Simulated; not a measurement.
# H₂Br (doublet): wave-function methods side by side at distance Br1–H2 along a hydrogen transfer = 1.499 Å, cc-pVDZ, part 2 of 2

Gaussian basis; cc-pVDZ, core rule «outside noble gas», up to 14 orbitals frozen. The steps go on from the part before.

### Step 13. CASSCF and NEVPT2, 3 electrons in 3 orbitals

in.yaml reads:

```yaml
crystal:
  periodic: [false, false, false]
  atoms:
    - {symbol: Br, position_ang: [0.000000, 0.000000, -1.313000]}
    - {symbol: H, position_ang: [0.000000, 0.000000, 0.186000]}
    - {symbol: H, position_ang: [0.000000, 0.000000, 1.127000]}
basis:
  gaussian: {orbitals: cc-pVDZ}
magnetization: {spin_polarized: false, initial_magnetization: 1}
correlation: {method: sc_nevpt2, electrons: outside_noble_gas, active_space: {window: {electrons: 3, orbitals: 3}}}
```

On the command line:

```bash
dft run in.yaml --threads 1 --pin off --events-out ev --progress --plain --max-ram 2560MiB --backend cpu
```

Log (excerpt; [...] marks lines left out):

```text
Functional definition: HF
  name "HF"
  cite "Fock, Z. Phys. 61, 126 (1930) doi:10.1007/BF01340294"
  parent pbe
[...]
401 factors; integrals over basis functions are off by at most 1.3e-3 eV
[...]
mean field -70026.96399936 eV, -2573.4434609956 hartree, gradient 2.7e-6 eV, S^2 0.750000; 3 other end points of the search recorded, 0 dependent functions left out
reference -70026.96399936 eV, -2573.4434609956 hartree; 19, 18 occupied and 18, 19 virtual orbitals, 401 factors
state -70027.63902282 eV, -2573.4682676500 hartree
state -70027.63902282 eV, -2573.4682676500 hartree; corrected -70030.91897068 eV, -2573.5888035107 hartree
state -70027.13906632 eV, -2573.4498945875 hartree
state -70027.13906632 eV, -2573.4498945875 hartree; corrected -70030.83687961 eV, -2573.5857867194 hartree
state -70027.63902282 eV, -2573.4682676500 hartree; corrected -70030.91897068 eV, -2573.5888035107 hartree
Total energy: -70030.91897068 eV, -2573.5888035107 hartree
```

Run time: 1.6 s. Hardware: 1 thread of AMD EPYC 7R13, shared host.

From the report: 9 determinants; active occupations 1.97, 1.00, 0.03.

### Step 14. CASSCF and MRCISD+Q, 9 electrons in 6 orbitals

Changes to in.yaml since step 13:

```diff
@@ -9,2 +9,2 @@
 magnetization: {spin_polarized: false, initial_magnetization: 1}
-correlation: {method: sc_nevpt2, electrons: outside_noble_gas, active_space: {window: {electrons: 3, orbitals: 3}}}
+correlation: {method: fic_mrcisd_q, electrons: outside_noble_gas, active_space: {window: {electrons: 9, orbitals: 6}, shells: [{species: Br, l: s, shell: 4}, {species: Br, l: p, shell: 4}, {species: H, l: s, shell: 1}]}}
```

Launched as before.

Log (excerpt; [...] marks lines left out):

```text
Functional definition: HF
  name "HF"
  cite "Fock, Z. Phys. 61, 126 (1930) doi:10.1007/BF01340294"
  parent pbe
[...]
655 factors; integrals over basis functions are off by at most 1.5e-7 eV
[...]
mean field -70026.96401981 eV, -2573.4434617468 hartree, gradient 3.8e-6 eV, S^2 0.750000; 3 other end points of the search recorded, 0 dependent functions left out
reference -70026.96401981 eV, -2573.4434617468 hartree; 19, 18 occupied and 18, 19 virtual orbitals, 655 factors
state -70027.69261659 eV, -2573.4702371849 hartree
contracted CI cycle   1: correlation 0.00000000 eV, 0.0000000000 hartree, residual 1.53e1 eV
contracted CI cycle   2: correlation -3.44657395 eV, -0.1266592564 hartree, residual 2.47e0 eV
contracted CI cycle   3: correlation -3.54108591 eV, -0.1301325069 hartree, residual 5.03e-1 eV
contracted CI cycle   4: correlation -3.54519226 eV, -0.1302834124 hartree, residual 1.05e-1 eV
contracted CI cycle   5: correlation -3.54534859 eV, -0.1302891576 hartree, residual 1.94e-2 eV
contracted CI cycle   6: correlation -3.54535372 eV, -0.1302893463 hartree, residual 3.76e-3 eV
contracted CI cycle   7: correlation -3.54535392 eV, -0.1302893535 hartree, residual 7.67e-4 eV
state -70027.69261659 eV, -2573.4702371849 hartree; corrected -70031.44092838 eV, -2573.6079851024 hartree
Total energy: -70031.44092838 eV, -2573.6079851024 hartree
Checks for a lower state left out: starts, orbital_swaps
```

It took 1.5 s on 1 thread of AMD EPYC 7R13, shared host.

From the report: 32 determinants; active occupations 2.00, 2.00, 2.00, 1.97, 1.00, 0.03.

### Step 15. CASSCF and NEVPT2, 9 electrons in 6 orbitals

in.yaml reads:

```yaml
crystal:
  periodic: [false, false, false]
  atoms:
    - {symbol: Br, position_ang: [0.000000, 0.000000, -1.313000]}
    - {symbol: H, position_ang: [0.000000, 0.000000, 0.186000]}
    - {symbol: H, position_ang: [0.000000, 0.000000, 1.127000]}
basis:
  gaussian: {orbitals: cc-pVDZ}
magnetization: {spin_polarized: false, initial_magnetization: 1}
correlation: {method: sc_nevpt2, electrons: outside_noble_gas, active_space: {window: {electrons: 9, orbitals: 6}, shells: [{species: Br, l: s, shell: 4}, {species: Br, l: p, shell: 4}, {species: H, l: s, shell: 1}]}}
```

Launched as before.

Log:

```text
Functional definition: HF
  name "HF"
  cite "Fock, Z. Phys. 61, 126 (1930) doi:10.1007/BF01340294"
  parent pbe
  exchange = exact_x
  correlation = 0
655 factors; integrals over basis functions are off by at most 1.5e-7 eV
mean field evaluation 1: about -70026.5381 eV, gradient 8.5e0 eV
mean field evaluation 2: about -70026.5435 eV, gradient 8.5e0 eV
mean field evaluation 4: about -70026.9450 eV, gradient 1.0e0 eV
mean field evaluation 8: about -70026.9635 eV, gradient 1.2e-1 eV
mean field evaluation 16: about -70024.9647 eV, gradient 1.5e0 eV
mean field evaluation 32: about -70024.9647 eV, gradient 1.5e0 eV
mean field -70026.96401981 eV, -2573.4434617468 hartree, gradient 3.8e-6 eV, S^2 0.750000; 3 other end points of the search recorded, 0 dependent functions left out
reference -70026.96401981 eV, -2573.4434617468 hartree; 19, 18 occupied and 18, 19 virtual orbitals, 655 factors
state -70027.69261659 eV, -2573.4702371849 hartree
state -70027.69261659 eV, -2573.4702371849 hartree; corrected -70030.60215977 eV, -2573.5771609244 hartree
Total energy: -70030.60215977 eV, -2573.5771609244 hartree
Checks for a lower state left out: starts, orbital_swaps
```

It took 1.2 s on 1 thread of AMD EPYC 7R13, shared host.

From the report: 32 determinants; active occupations 2.00, 2.00, 2.00, 1.97, 1.00, 0.03.

### Step 16. Full CI

in.yaml reads:

```yaml
crystal:
  periodic: [false, false, false]
  atoms:
    - {symbol: Br, position_ang: [0.000000, 0.000000, -1.313000]}
    - {symbol: H, position_ang: [0.000000, 0.000000, 0.186000]}
    - {symbol: H, position_ang: [0.000000, 0.000000, 1.127000]}
basis:
  gaussian: {orbitals: cc-pVDZ}
magnetization: {spin_polarized: false, initial_magnetization: 1}
correlation: {method: fci, electrons: outside_noble_gas}
```

On the command line:

```bash
dft run in.yaml --threads 2 --pin off --events-out ev --progress --plain --max-ram 15360MiB --backend cuda --devices 0, --max-vram 18GiB
```

Log (excerpt; [...] marks lines left out):

```text
Functional definition: HF
  name "HF"
  cite "Fock, Z. Phys. 61, 126 (1930) doi:10.1007/BF01340294"
  parent pbe
[...]
655 factors; integrals over basis functions are off by at most 1.5e-7 eV
[...]
mean field -70026.96401981 eV, -2573.4434617468 hartree, gradient 3.8e-6 eV, S^2 0.750000; 3 other end points of the search recorded, 0 dependent functions left out
determinant -70026.96401981 eV, -2573.4434617468 hartree, with singles and doubles -70031.35426143 eV, -2573.6048001508 hartree
determinant -70024.97511378 eV, -2573.3703707985 hartree, with singles and doubles -70029.24590935 eV, -2573.5273196409 hartree
14 core orbitals not correlated: weight in the atoms' cores, before any rotation towards them, 1.000 or more for the frozen orbitals, at most 0.000 for the correlated occupied ones
reference -70026.96401981 eV, -2573.4434617468 hartree; 5, 4 occupied and 18, 19 virtual orbitals, 655 factors
state -70031.43990384 eV, -2573.6079474511 hartree
Total energy: -70031.43990384 eV, -2573.6079474511 hartree
```

Run time: 11 s. Hardware: 1 × H100 (card shared with other runs) with 2 threads of AMD EPYC 7R13, shared host; peak host memory 0.87 GiB.

From the report: 74,488,220 determinants, symmetry A1.

### Step 17. Natural occupations

Natural occupations of the FCI state about the gap (report; correlated orbitals 1 to 10): 1.982, 1.964, 1.964, 1.948, 0.998, 0.037, 0.015, 0.015, 0.015, 0.015. The count of effectively unpaired electrons, Σ n²(2 − n)², is 1.03; a single determinant of this spin has 1.

### Step 18. Misses and costs

The yardstick is full CI for this spin, exact in this basis with these frozen cores. Rows without a time come out of other runs: HF, MP2 and CCSD of CCSD(T), CCSDT of CCSDT(Q), CASSCF and MRCISD of the multireference runs.

```tsv
method	energy from the lowest RHF (meV)	from FCI (meV)	time
RHF	0.0	+4475.9	
UHF	-249.7	+4226.2	
RMP2	-3892.5	+583.4	
UMP2	-3858.0	+617.9	
CISD	-4192.1	+283.8	1 s
RCCSD	-4390.2	+85.7	
UCCSD	-4396.5	+79.4	
RCCSD(T)	-4459.7	+16.2	1.2 s
UCCSD(T)	-4460.5	+15.4	1.1 s
BCCD(T)	-4459.9	+16.0	1.4 s
RCCSDT	-4468.8	+7.1	
UCCSDT	-4469.8	+6.1	
CISDTQ	-4469.0	+6.9	3.2 s (GPU)
RCCSDT(Q)	-4475.4	+0.5	5.5 s
UCCSDT(Q)	-4476.0	-0.1	4.6 s
RCCSDTQ	-4475.7	+0.2	12 s (GPU)
UCCSDTQ	-4476.4	-0.5	11 s (GPU)
CASSCF pair	-675.0	+3800.9	
NEVPT2 pair	-3955.0	+520.9	1.6 s
CASSCF valence	-728.6	+3747.3	
NEVPT2 valence	-3638.2	+837.7	1.2 s
MRCISD valence	-4274.0	+201.9	
MRCISD+Q valence	-4476.9	-1.0	1.5 s
FCI	-4475.9	0	11 s (GPU)
```

Some runs used a GPU and others CPU threads alone; cost is compared among the CPU runs only.

Among the levels timed on like hardware, those that no quicker one beats, quickest first: CISD (1 s, +283.8 meV); UCCSD(T) (1.1 s, +15.4 meV); MRCISD+Q valence (1.5 s, -1.0 meV); UCCSDT(Q) (4.6 s, -0.1 meV).

Not comparable, so not listed: CASSCF and MRCISD+Q, 3 electrons in 3 orbitals (they don't share determinant, frozen orbitals or solution with the rows shown, or repeat one).

### Step 19. What came out

The summary covers parts 1 to 2.

| quantity | value |
| --- | --- |
| FCI below the RHF energy | -4.4759 eV |
| RMP2 from FCI | +583.4 meV |
| UMP2 from FCI | +617.9 meV |
| RCCSD from FCI | +85.7 meV |
| RCCSD(T) from FCI | +16.2 meV |
| UCCSD(T) from FCI | +15.4 meV |
| RCCSDT(Q) from FCI | +0.5 meV |
| UCCSDT(Q) from FCI | -0.1 meV |
| NEVPT2 pair from FCI | +520.9 meV |
| NEVPT2 valence from FCI | +837.7 meV |
| MRCISD+Q valence from FCI | -1.0 meV |
| levels within 1 kcal/mol (43 meV) | RCCSD(T), UCCSD(T), BCCD(T), RCCSDT, UCCSDT, CISDTQ, RCCSDT(Q), UCCSDT(Q), RCCSDTQ, UCCSDTQ, MRCISD+Q valence |
| T1 diagnostic | 0.024 |
| effectively unpaired electrons | 1.03 |

RCCSD(T) lands +16.2 meV from the yardstick (0.4 % of the correlation energy). One determinant dominates. Of the multireference levels listed MRCISD+Q valence comes nearest in total energy (-1.0 meV), which doesn't show that its space is the better one. These misses are within one basis, not against nature; the frozen cores of restricted and unrestricted runs differ, which can shift their rows.

UCCSDT(Q) reaches 0.1 meV from the reference in 4.6 s; the quickest level in the cost chart, CISD, takes 1 s and misses by 283.8 meV.
